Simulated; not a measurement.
# GaBN (quartet): PBE, BLYP, r2SCAN, B97M-V, PBE0, B3LYP, wB97M-V, B2PLYP over vertical spin and charge gaps, def2-QZVPP, part 2 of 3

Gaussian basis; def2-QZVPP, all electrons in the functionals, frozen cores in the correlation of double hybrids and RPA. The steps go on from the part before.

## Step 14: B97M-V, charge 0, quartet

The input, in.yaml:

```yaml
crystal:
  periodic: [false, false, false]
  atoms:
    - {symbol: B, position_ang: [0.000000, 0.000000, -1.435700]}
    - {symbol: N, position_ang: [0.000000, 0.000000, -0.178100]}
    - {symbol: Ga, position_ang: [0.000000, 0.000000, 1.613800]}
basis:
  gaussian: {orbitals: "def2-QZVPP.json"}
magnetization: {spin_polarized: true, initial_magnetization: 3}
hamiltonian: {xc: {name: B97M-V}}
```

Started as:

```sh
dft run in.yaml --threads 1 --pin off --events-out ev --progress --plain --max-ram 2393MiB
```

What it wrote, cut to the lines that bear on the results:

```text
Functional definition: B97M-V
  name "B97M-V"
  cite "Mardirossian & Head-Gordon, J. Chem. Phys. 142, 074111 (2015) doi:10.1063/1.4907719"
  cite "Becke, J. Chem. Phys. 107, 8554 (1997) doi:10.1063/1.475007"
  cite "Vydrov & Van Voorhis, J. Chem. Phys. 133, 244103 (2010) doi:10.1063/1.3521275"
  # Of w^i u^j: cxij and so on, Table III.
[...]
  gx(w, u) = cx00 + cx01*u + cx02*u^2 + (cx10 + cx11*u)*w
[...]
  gos(w, u) = cos00 + cos01*u + cos03*u^3 + cos10*w + cos32*w^3*u^2
[...]
      + integral(e_c_pw_mod_opposite_spin*gos(b97_w_opposite, b97_u_opposite)) + vv10(b, c)
873 factors; their error is unknown
[...]
mean field -54530.97516620 eV, -2003.9763749354 hartree, gradient 3.2e-5 eV, S^2 3.770228; 8 other end points of the search recorded, 0 dependent functions left out
reference -54530.97522785 eV, -2003.9763772009 hartree; 23, 20 occupied and 180, 183 virtual orbitals, 873 factors
Total energy: -54530.97522785 eV, -2003.9763772009 hartree
```


From the report: ⟨S²⟩ of the determinant 3.770 (pure quartet: 3.75).

## Step 15: B97M-V, charge 0, doublet

Edit in.yaml of step 14 so:

```diff
@@ -8,3 +8,3 @@
   gaussian: {orbitals: "def2-QZVPP.json"}
-magnetization: {spin_polarized: true, initial_magnetization: 3}
+magnetization: {spin_polarized: true, initial_magnetization: 1}
 hamiltonian: {xc: {name: B97M-V}}
```

The command is unchanged.

What it wrote, cut to the lines that bear on the results:

```text
Functional definition: B97M-V
  name "B97M-V"
  cite "Mardirossian & Head-Gordon, J. Chem. Phys. 142, 074111 (2015) doi:10.1063/1.4907719"
  cite "Becke, J. Chem. Phys. 107, 8554 (1997) doi:10.1063/1.475007"
  cite "Vydrov & Van Voorhis, J. Chem. Phys. 133, 244103 (2010) doi:10.1063/1.3521275"
  # Of w^i u^j: cxij and so on, Table III.
[...]
  gx(w, u) = cx00 + cx01*u + cx02*u^2 + (cx10 + cx11*u)*w
[...]
  gos(w, u) = cos00 + cos01*u + cos03*u^3 + cos10*w + cos32*w^3*u^2
[...]
      + integral(e_c_pw_mod_opposite_spin*gos(b97_w_opposite, b97_u_opposite)) + vv10(b, c)
873 factors; their error is unknown
[...]
mean field -54534.49588262 eV, -2004.1057588772 hartree, gradient 6.2e-5 eV, S^2 0.764052; 1 other end points of the search recorded, 0 dependent functions left out
reference -54534.49593886 eV, -2004.1057609443 hartree; 22, 21 occupied and 181, 182 virtual orbitals, 873 factors
Total energy: -54534.49593886 eV, -2004.1057609443 hartree
```

It took 21 s on 1 thread of Arm Neoverse V2, shared host; peak memory 0.35 GiB.

From the report: ⟨S²⟩ of the determinant 0.764 (pure doublet: 0.75).

From charge 0, quartet: -81.2 kcal/mol.

## Step 16: B97M-V, charge 0, sextet

Edit in.yaml of step 15 so:

```diff
@@ -8,3 +8,3 @@
   gaussian: {orbitals: "def2-QZVPP.json"}
-magnetization: {spin_polarized: true, initial_magnetization: 1}
+magnetization: {spin_polarized: true, initial_magnetization: 5}
 hamiltonian: {xc: {name: B97M-V}}
```

Launched as before.

What it wrote, cut to the lines that bear on the results:

```text
Functional definition: B97M-V
  name "B97M-V"
  cite "Mardirossian & Head-Gordon, J. Chem. Phys. 142, 074111 (2015) doi:10.1063/1.4907719"
  cite "Becke, J. Chem. Phys. 107, 8554 (1997) doi:10.1063/1.475007"
  cite "Vydrov & Van Voorhis, J. Chem. Phys. 133, 244103 (2010) doi:10.1063/1.3521275"
  # Of w^i u^j: cxij and so on, Table III.
[...]
  gx(w, u) = cx00 + cx01*u + cx02*u^2 + (cx10 + cx11*u)*w
[...]
  gos(w, u) = cos00 + cos01*u + cos03*u^3 + cos10*w + cos32*w^3*u^2
[...]
      + integral(e_c_pw_mod_opposite_spin*gos(b97_w_opposite, b97_u_opposite)) + vv10(b, c)
873 factors; their error is unknown
[...]
mean field -54526.35701534 eV, -2003.8066610215 hartree, gradient 5.4e-5 eV, S^2 8.759034; 7 other end points of the search recorded, 0 dependent functions left out
reference -54526.35707664 eV, -2003.8066632743 hartree; 24, 19 occupied and 179, 184 virtual orbitals, 873 factors
Total energy: -54526.35707664 eV, -2003.8066632743 hartree
```

It took 2 min on 1 thread of Arm Neoverse V2, shared host; peak memory 0.67 GiB.

From the report: ⟨S²⟩ of the determinant 8.759 (pure sextet: 8.75).

From charge 0, quartet: +106.5 kcal/mol.

## Step 17: B97M-V, charge 1, triplet

Edit in.yaml of step 16 so:

```diff
@@ -8,3 +8,4 @@
   gaussian: {orbitals: "def2-QZVPP.json"}
-magnetization: {spin_polarized: true, initial_magnetization: 5}
+total_charge: 1
+magnetization: {spin_polarized: true, initial_magnetization: 2}
 hamiltonian: {xc: {name: B97M-V}}
```

The command is unchanged.

What it wrote, cut to the lines that bear on the results:

```text
Functional definition: B97M-V
  name "B97M-V"
  cite "Mardirossian & Head-Gordon, J. Chem. Phys. 142, 074111 (2015) doi:10.1063/1.4907719"
  cite "Becke, J. Chem. Phys. 107, 8554 (1997) doi:10.1063/1.475007"
  cite "Vydrov & Van Voorhis, J. Chem. Phys. 133, 244103 (2010) doi:10.1063/1.3521275"
  # Of w^i u^j: cxij and so on, Table III.
[...]
  gx(w, u) = cx00 + cx01*u + cx02*u^2 + (cx10 + cx11*u)*w
[...]
  gos(w, u) = cos00 + cos01*u + cos03*u^3 + cos10*w + cos32*w^3*u^2
[...]
      + integral(e_c_pw_mod_opposite_spin*gos(b97_w_opposite, b97_u_opposite)) + vv10(b, c)
873 factors; their error is unknown
[...]
mean field -54525.15524493 eV, -2003.7624967737 hartree, gradient 3.5e-5 eV, S^2 2.012679; 4 other end points of the search recorded, 0 dependent functions left out
reference -54525.15531231 eV, -2003.7624992498 hartree; 22, 20 occupied and 181, 183 virtual orbitals, 873 factors
Total energy: -54525.15531231 eV, -2003.7624992498 hartree
```

Wall time 51 s (1 thread of Arm Neoverse V2, shared host); peak memory 0.58 GiB.

From the report: ⟨S²⟩ of the determinant 2.013 (pure triplet: 2.00).

From charge 0, quartet: +134.2 kcal/mol.

## Step 18: PBE0, charge 0, quartet

Edit in.yaml of step 17 so:

```diff
@@ -8,4 +8,4 @@
   gaussian: {orbitals: "def2-QZVPP.json"}
-total_charge: 1
-magnetization: {spin_polarized: true, initial_magnetization: 2}
-hamiltonian: {xc: {name: B97M-V}}
+magnetization: {spin_polarized: true, initial_magnetization: 3}
+hamiltonian: {xc: {name: PBE0}}
+output: {orbitals: {seedname: orbitals}}
```

Same command.

What it wrote, cut to the lines that bear on the results:

```text
Functional definition: PBE0
  name "PBE0"
  cite "Adamo & Barone, J. Chem. Phys. 110, 6158 (1999) doi:10.1063/1.478522"
  cite "Perdew, Burke & Ernzerhof, Phys. Rev. Lett. 77, 3865 (1996) doi:10.1103/PhysRevLett.77.3865"
  parent pbe
[...]
940 factors; their error is unknown
[...]
mean field -54531.82070606 eV, -2004.0074479522 hartree, gradient 5.5e-5 eV, S^2 3.773917; 1 other end points of the search recorded, 0 dependent functions left out
reference -54531.82073867 eV, -2004.0074491503 hartree; 23, 20 occupied and 180, 183 virtual orbitals, 940 factors
Total energy: -54531.82073867 eV, -2004.0074491503 hartree
```

Run time: 11 s. Hardware: 1 thread of Arm Neoverse V2, shared host; peak memory 0.47 GiB.

From the report: ⟨S²⟩ of the determinant 3.774 (pure quartet: 3.75).

## Step 19: PBE0, charge 0, doublet

Edit in.yaml of step 18 so:

```diff
@@ -8,3 +8,3 @@
   gaussian: {orbitals: "def2-QZVPP.json"}
-magnetization: {spin_polarized: true, initial_magnetization: 3}
+magnetization: {spin_polarized: true, initial_magnetization: 1}
 hamiltonian: {xc: {name: PBE0}}
```

Same command.

What it wrote, cut to the lines that bear on the results:

```text
Functional definition: PBE0
  name "PBE0"
  cite "Adamo & Barone, J. Chem. Phys. 110, 6158 (1999) doi:10.1063/1.478522"
  cite "Perdew, Burke & Ernzerhof, Phys. Rev. Lett. 77, 3865 (1996) doi:10.1103/PhysRevLett.77.3865"
  parent pbe
[...]
940 factors; their error is unknown
[...]
mean field -54534.96446653 eV, -2004.1229790183 hartree, gradient 1.1e-5 eV, S^2 0.763953; 0 other end points of the search recorded, 0 dependent functions left out
reference -54534.96449557 eV, -2004.1229800855 hartree; 22, 21 occupied and 181, 182 virtual orbitals, 940 factors
Total energy: -54534.96449557 eV, -2004.1229800855 hartree
```

Wall time 8 s (1 thread of Arm Neoverse V2, shared host); peak memory 0.46 GiB.

From the report: ⟨S²⟩ of the determinant 0.764 (pure doublet: 0.75).

From charge 0, quartet: -72.5 kcal/mol.

## Step 20: PBE0, charge 0, sextet

Edit in.yaml of step 19 so:

```diff
@@ -8,3 +8,3 @@
   gaussian: {orbitals: "def2-QZVPP.json"}
-magnetization: {spin_polarized: true, initial_magnetization: 1}
+magnetization: {spin_polarized: true, initial_magnetization: 5}
 hamiltonian: {xc: {name: PBE0}}
```

Same command.

What it wrote, cut to the lines that bear on the results:

```text
Functional definition: PBE0
  name "PBE0"
  cite "Adamo & Barone, J. Chem. Phys. 110, 6158 (1999) doi:10.1063/1.478522"
  cite "Perdew, Burke & Ernzerhof, Phys. Rev. Lett. 77, 3865 (1996) doi:10.1103/PhysRevLett.77.3865"
  parent pbe
[...]
940 factors; their error is unknown
[...]
mean field -54527.19827032 eV, -2003.8375765716 hartree, gradient 3.1e-5 eV, S^2 8.762326; 3 other end points of the search recorded, 0 dependent functions left out
reference -54527.19830347 eV, -2003.8375777899 hartree; 24, 19 occupied and 179, 184 virtual orbitals, 940 factors
Total energy: -54527.19830347 eV, -2003.8375777899 hartree
```

Wall time 11 s (1 thread of Arm Neoverse V2, shared host); peak memory 0.47 GiB.

From the report: ⟨S²⟩ of the determinant 8.762 (pure sextet: 8.75).

From charge 0, quartet: +106.6 kcal/mol.

## Step 21: PBE0, charge 1, triplet

Edit in.yaml of step 20 so:

```diff
@@ -8,3 +8,4 @@
   gaussian: {orbitals: "def2-QZVPP.json"}
-magnetization: {spin_polarized: true, initial_magnetization: 5}
+total_charge: 1
+magnetization: {spin_polarized: true, initial_magnetization: 2}
 hamiltonian: {xc: {name: PBE0}}
```

Launched as before.

What it wrote, cut to the lines that bear on the results:

```text
Functional definition: PBE0
  name "PBE0"
  cite "Adamo & Barone, J. Chem. Phys. 110, 6158 (1999) doi:10.1063/1.478522"
  cite "Perdew, Burke & Ernzerhof, Phys. Rev. Lett. 77, 3865 (1996) doi:10.1103/PhysRevLett.77.3865"
  parent pbe
[...]
940 factors; their error is unknown
[...]
mean field -54525.84100824 eV, -2003.7876981104 hartree, gradient 4.4e-5 eV, S^2 2.010878; 1 other end points of the search recorded, 0 dependent functions left out
reference -54525.84104327 eV, -2003.7876993978 hartree; 22, 20 occupied and 181, 183 virtual orbitals, 940 factors
Total energy: -54525.84104327 eV, -2003.7876993978 hartree
```

Wall time 9 s (1 thread of Arm Neoverse V2, shared host); peak memory 0.46 GiB.

From the report: ⟨S²⟩ of the determinant 2.011 (pure triplet: 2.00).

From charge 0, quartet: +137.9 kcal/mol.

## Step 22: B3LYP, charge 0, quartet

The input, in.yaml:

```yaml
crystal:
  periodic: [false, false, false]
  atoms:
    - {symbol: B, position_ang: [0.000000, 0.000000, -1.435700]}
    - {symbol: N, position_ang: [0.000000, 0.000000, -0.178100]}
    - {symbol: Ga, position_ang: [0.000000, 0.000000, 1.613800]}
basis:
  gaussian: {orbitals: "def2-QZVPP.json"}
magnetization: {spin_polarized: true, initial_magnetization: 3}
hamiltonian: {xc: {name: B3LYP}}
```

The command is unchanged.

What it wrote, cut to the lines that bear on the results:

```text
Functional definition: B3LYP
  name "B3LYP"
  cite "Stephens, Devlin, Chabalowski & Frisch, J. Phys. Chem. 98, 11623 (1994) doi:10.1021/j100096a001"
  cite "Becke, Phys. Rev. A 38, 3098 (1988) doi:10.1103/PhysRevA.38.3098"
  cite "Lee, Yang & Parr, Phys. Rev. B 37, 785 (1988) doi:10.1103/PhysRevB.37.785"
  cite "Vosko, Wilk & Nusair, Can. J. Phys. 58, 1200 (1980) doi:10.1139/p80-159"
[...]
935 factors; their error is unknown
[...]
mean field -54542.78292556 eV, -2004.4103020882 hartree, gradient 2.0e-5 eV, S^2 3.764094; 1 other end points of the search recorded, 0 dependent functions left out
reference -54542.78312827 eV, -2004.4103095376 hartree; 23, 20 occupied and 180, 183 virtual orbitals, 935 factors
Total energy: -54542.78312827 eV, -2004.4103095376 hartree
```

It took 12 s on 1 thread of Arm Neoverse V2, shared host; peak memory 0.47 GiB.

From the report: ⟨S²⟩ of the determinant 3.764 (pure quartet: 3.75).

## Step 23: B3LYP, charge 0, doublet

Edit in.yaml of step 22 so:

```diff
@@ -8,3 +8,3 @@
   gaussian: {orbitals: "def2-QZVPP.json"}
-magnetization: {spin_polarized: true, initial_magnetization: 3}
+magnetization: {spin_polarized: true, initial_magnetization: 1}
 hamiltonian: {xc: {name: B3LYP}}
```

Launched as before.

What it wrote, cut to the lines that bear on the results:

```text
Functional definition: B3LYP
  name "B3LYP"
  cite "Stephens, Devlin, Chabalowski & Frisch, J. Phys. Chem. 98, 11623 (1994) doi:10.1021/j100096a001"
  cite "Becke, Phys. Rev. A 38, 3098 (1988) doi:10.1103/PhysRevA.38.3098"
  cite "Lee, Yang & Parr, Phys. Rev. B 37, 785 (1988) doi:10.1103/PhysRevB.37.785"
  cite "Vosko, Wilk & Nusair, Can. J. Phys. 58, 1200 (1980) doi:10.1139/p80-159"
[...]
935 factors; their error is unknown
[...]
mean field -54546.22495325 eV, -2004.5367942726 hartree, gradient 6.3e-5 eV, S^2 0.758240; 0 other end points of the search recorded, 0 dependent functions left out
reference -54546.22515437 eV, -2004.5368016636 hartree; 22, 21 occupied and 181, 182 virtual orbitals, 935 factors
Total energy: -54546.22515437 eV, -2004.5368016636 hartree
```

Wall time 9 s (1 thread of Arm Neoverse V2, shared host); peak memory 0.46 GiB.

From the report: ⟨S²⟩ of the determinant 0.758 (pure doublet: 0.75).

From charge 0, quartet: -79.4 kcal/mol.

## Step 24: B3LYP, charge 0, sextet

Edit in.yaml of step 23 so:

```diff
@@ -8,3 +8,3 @@
   gaussian: {orbitals: "def2-QZVPP.json"}
-magnetization: {spin_polarized: true, initial_magnetization: 1}
+magnetization: {spin_polarized: true, initial_magnetization: 5}
 hamiltonian: {xc: {name: B3LYP}}
```

Launched as before.

What it wrote, cut to the lines that bear on the results:

```text
Functional definition: B3LYP
  name "B3LYP"
  cite "Stephens, Devlin, Chabalowski & Frisch, J. Phys. Chem. 98, 11623 (1994) doi:10.1021/j100096a001"
  cite "Becke, Phys. Rev. A 38, 3098 (1988) doi:10.1103/PhysRevA.38.3098"
  cite "Lee, Yang & Parr, Phys. Rev. B 37, 785 (1988) doi:10.1103/PhysRevB.37.785"
  cite "Vosko, Wilk & Nusair, Can. J. Phys. 58, 1200 (1980) doi:10.1139/p80-159"
[...]
935 factors; their error is unknown
[...]
mean field -54537.97261804 eV, -2004.2335265473 hartree, gradient 2.0e-5 eV, S^2 8.757208; 3 other end points of the search recorded, 0 dependent functions left out
reference -54537.97282082 eV, -2004.2335339994 hartree; 24, 19 occupied and 179, 184 virtual orbitals, 935 factors
Total energy: -54537.97282082 eV, -2004.2335339994 hartree
```

Run time: 12 s. Hardware: 1 thread of Arm Neoverse V2, shared host; peak memory 0.46 GiB.

From the report: ⟨S²⟩ of the determinant 8.757 (pure sextet: 8.75).

From charge 0, quartet: +110.9 kcal/mol.

## Step 25: B3LYP, charge 1, triplet

Edit in.yaml of step 24 so:

```diff
@@ -8,3 +8,4 @@
   gaussian: {orbitals: "def2-QZVPP.json"}
-magnetization: {spin_polarized: true, initial_magnetization: 5}
+total_charge: 1
+magnetization: {spin_polarized: true, initial_magnetization: 2}
 hamiltonian: {xc: {name: B3LYP}}
```

The command is unchanged.

What it wrote, cut to the lines that bear on the results:

```text
Functional definition: B3LYP
  name "B3LYP"
  cite "Stephens, Devlin, Chabalowski & Frisch, J. Phys. Chem. 98, 11623 (1994) doi:10.1021/j100096a001"
  cite "Becke, Phys. Rev. A 38, 3098 (1988) doi:10.1103/PhysRevA.38.3098"
  cite "Lee, Yang & Parr, Phys. Rev. B 37, 785 (1988) doi:10.1103/PhysRevB.37.785"
  cite "Vosko, Wilk & Nusair, Can. J. Phys. 58, 1200 (1980) doi:10.1139/p80-159"
[...]
935 factors; their error is unknown
[...]
mean field -54536.88004359 eV, -2004.1933751770 hartree, gradient 5.4e-5 eV, S^2 2.006684; 1 other end points of the search recorded, 0 dependent functions left out
reference -54536.88026735 eV, -2004.1933833999 hartree; 22, 20 occupied and 181, 183 virtual orbitals, 935 factors
Total energy: -54536.88026735 eV, -2004.1933833999 hartree
```

Run time: 10 s. Hardware: 1 thread of Arm Neoverse V2, shared host; peak memory 0.46 GiB.

From the report: ⟨S²⟩ of the determinant 2.007 (pure triplet: 2.00).

From charge 0, quartet: +136.1 kcal/mol.

(Part 2 of 3 ends here.)
